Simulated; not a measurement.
**Zn3N: from a guess to a relaxed structure**

The task: take a trial cell of Zn3N to zero force and stress.

Program: an electronic-structure code. Level of theory: DFT PBE, scalar-relativistic, plane waves, PAW. These are calculated values, not measurements.

## Step 1: The structure to begin with

Symmetry: P6_3/mmc, No. 194, hexagonal system. Conventional cell: a = 5.401 Å, b = 5.401 Å, c = 9.271 Å, α = 90.00°, β = 90.00°, γ = 120.00°. Around Zn (site symmetry m) lie 1 Zn at 1.62 Å and 2 N at 1.73 to 2.19 Å. N (site symmetry -3m) has 6 Zn at 2.19 Å as nearest neighbours. N (site symmetry -6m2) has 6 Zn at 1.73 Å as nearest neighbours.

Coordinates:

```
Zn N
1.0
     5.40089    0.00000    0.00000
    -2.70045    4.67731    0.00000
     0.00000    0.00000    9.27148
Zn N
12 4
Cartesian
  2.7004 3.0830 3.1286
  4.0202 0.7971 3.1286
  1.3807 0.7971 3.1286
  1.3198 3.8802 6.1429
  -1.3198 3.8802 6.1429
  0.0000 1.5943 6.1429
  2.7004 3.0830 1.5072
  4.0202 0.7971 1.5072
  1.3807 0.7971 1.5072
  1.3198 3.8802 7.7643
  -1.3198 3.8802 7.7643
  0.0000 1.5943 7.7643
  0.0000 0.0000 4.6357
  0.0000 0.0000 0.0000
  2.7004 1.5591 2.3179
  0.0000 3.1182 6.9536
```

The cell is invented: 6-connected net, bridging atoms on its edges, bridges bent (P6_3/mmc, No. 194). The dimensions are guesses.

## Step 2: A first look at the guess

Contents of input.yaml:

```yaml
crystal:
  lattice:
    - [5.40089394, 0.0, 0.0]
    - [-2.70044697, 4.67731135, 0.0]
    - [0.0, 0.0, 9.27148242]
  atoms:
    - { symbol: Zn, position: [0.82957199, 0.65914398, 0.33744108] }
    - { symbol: Zn, position: [0.82957199, 0.17042801, 0.33744108] }
    - { symbol: Zn, position: [0.34085602, 0.17042801, 0.33744108] }
    - { symbol: Zn, position: [0.65914398, 0.82957199, 0.66255892] }
    - { symbol: Zn, position: [0.17042801, 0.82957199, 0.66255892] }
    - { symbol: Zn, position: [0.17042801, 0.34085602, 0.66255892] }
    - { symbol: Zn, position: [0.82957199, 0.65914398, 0.16255892] }
    - { symbol: Zn, position: [0.82957199, 0.17042801, 0.16255892] }
    - { symbol: Zn, position: [0.34085602, 0.17042801, 0.16255892] }
    - { symbol: Zn, position: [0.65914398, 0.82957199, 0.83744108] }
    - { symbol: Zn, position: [0.17042801, 0.82957199, 0.83744108] }
    - { symbol: Zn, position: [0.17042801, 0.34085602, 0.83744108] }
    - { symbol: "N", position: [0.0, 0.0, 0.5] }
    - { symbol: "N", position: [0.0, 0.0, 0.0] }
    - { symbol: "N", position: [0.66666667, 0.33333333, 0.25] }
    - { symbol: "N", position: [0.33333333, 0.66666667, 0.75] }
basis:
  ecutwfc: 420
kpoints:
  mp_grid: { grid: [6, 6, 2] }
hamiltonian:
  xc: pbe
scf:
  occupations: { method: gaussian, width: 0.1 }
  lower_state_search: "off"
output:
  forces: true
  stress: true
  eigenvalues: true
```

The run is started by

```sh
$ dft run input.yaml --threads 1 --pin off --max-ram 2560MiB --backend cpu --events-out ev --progress --plain --runs-dir out
```

Log, cut to the lines that bear on the results:

```text
[...]
SCF converged after 8 iterations
Free energy (F): -41306.494829 eV
[...]
E sigma→0 (E₀):  -41306.478171 eV
Entropy (-TS):   -0.033317 eV (-2.082 meV/atom)
Fermi energy:    9.629567 eV
[...]
--- Forces (eV/Å), atoms counted from 1 ---
  atom   1  Zn     0.00000000     6.58819763    29.18105966
  atom   2  Zn     5.70554651    -3.29409882    29.18105966
  atom   3  Zn    -5.70554651    -3.29409882    29.18105966
  atom   4  Zn     5.70554651     3.29409882   -29.18105966
  atom   5  Zn    -5.70554651     3.29409882   -29.18105966
  atom   6  Zn     0.00000000    -6.58819763   -29.18105966
  atom   7  Zn     0.00000000     6.58819763   -29.18105966
  atom   8  Zn     5.70554651    -3.29409882   -29.18105966
[...]
--- Stress (GPa, compression-positive) ---
       33.499373       0.000000       0.000000
        0.000000      33.499373       0.000000
        0.000000       0.000000     191.215079
  P = ⅓ Tr σ = 86.0713 GPa (860.713 kbar)
--- Band table (eV; the first three rows and the last of 14) ---
[...]
```

Run time: 23 s. Hardware: 1 thread of Arm Neoverse V1, shared host; peak memory 0.62 GiB.

From the probe: pressure 86.1 GPa, largest force 29.92 eV/Å, gap on this mesh none (metal). A cheap, loose relaxation comes first.

## Step 3: Spin check on a coarse mesh

Changes to input.yaml since step 2:

```diff
@@ -18,6 +18,6 @@
     - { symbol: Zn, position: [0.17042801, 0.34085602, 0.83744108] }
-    - { symbol: "N", position: [0.0, 0.0, 0.5] }
-    - { symbol: "N", position: [0.0, 0.0, 0.0] }
-    - { symbol: "N", position: [0.66666667, 0.33333333, 0.25] }
-    - { symbol: "N", position: [0.33333333, 0.66666667, 0.75] }
+    - { symbol: "N", position: [0.0, 0.0, 0.5], spin: 1.0 }
+    - { symbol: "N", position: [0.0, 0.0, 0.0], spin: 1.0 }
+    - { symbol: "N", position: [0.66666667, 0.33333333, 0.25], spin: 1.0 }
+    - { symbol: "N", position: [0.33333333, 0.66666667, 0.75], spin: 1.0 }
 basis:
@@ -35 +35,4 @@
   eigenvalues: true
+  populations: true
+magnetization:
+  spin_polarized: true
```

The run is started by

```sh
$ dft run input.yaml --threads 1 --pin off --max-ram 2560MiB --backend cpu --events-out ev --progress --plain --runs-dir out
```

Log, cut to the lines that bear on the results:

```text
[...]
SCF converged after 18 iterations
Magnetization: -0.0001 μB (82.0000 up, 82.0000 down)
Absolute magnetization: 0.0001 μB (∫|ρ↑−ρ↓|, with the PAW one-centre terms)
Spin contamination: 0.0000 ħ² per cell (⟨S²⟩ above its minimum at these occupations)
[...]
Free energy (F): -41306.494829 eV
[...]
E sigma→0 (E₀):  -41306.478171 eV
Entropy (-TS):   -0.033317 eV (-2.082 meV/atom)
Fermi energy:    9.629558 eV
[...]
     3     Zn     10.9473    -0.0000
     4     Zn     10.9473    -0.0000
     5     Zn     10.9473    -0.0000
     6     Zn     10.9473    -0.0000
     7     Zn     10.9473    -0.0000
     8     Zn     10.9473    -0.0000
     9     Zn     10.9473    -0.0000
    10     Zn     10.9473    -0.0000
    11     Zn     10.9473    -0.0000
    12      N      6.4224    -0.0000
    13      N      6.4224    -0.0000
    14      N      6.9159    -0.0000
    15      N      6.9159    -0.0000
  spilling = 0.036318 (of n_electrons = 164.000000)
```

Wall time 88 s (1 thread of Arm Neoverse V1, shared host); peak memory 0.87 GiB.

By site:

| atom | Löwdin electrons |
| --- | --- |
| Zn1 | 10.95 |
| Zn2 | 10.95 |
| Zn3 | 10.95 |
| Zn4 | 10.95 |
| Zn5 | 10.95 |
| Zn6 | 10.95 |
| Zn7 | 10.95 |
| Zn8 | 10.95 |
| Zn9 | 10.95 |
| Zn10 | 10.95 |
| Zn11 | 10.95 |
| Zn12 | 10.95 |
| N13 | 6.42 |
| N14 | 6.42 |
| N15 | 6.92 |
| N16 | 6.92 |

The Löwdin counts miss 5.95 of the 164 electrons, which the atomic orbitals do not span, so they are no charges.

The same cell is solved with trial moments on N. The largest site moment that stays is 0.00 μB and the cell's total 0.00 μB. The workflow keeps spin only above 0.25 μB on a site, so the next run goes without spin.

[end of part 1 of 4]
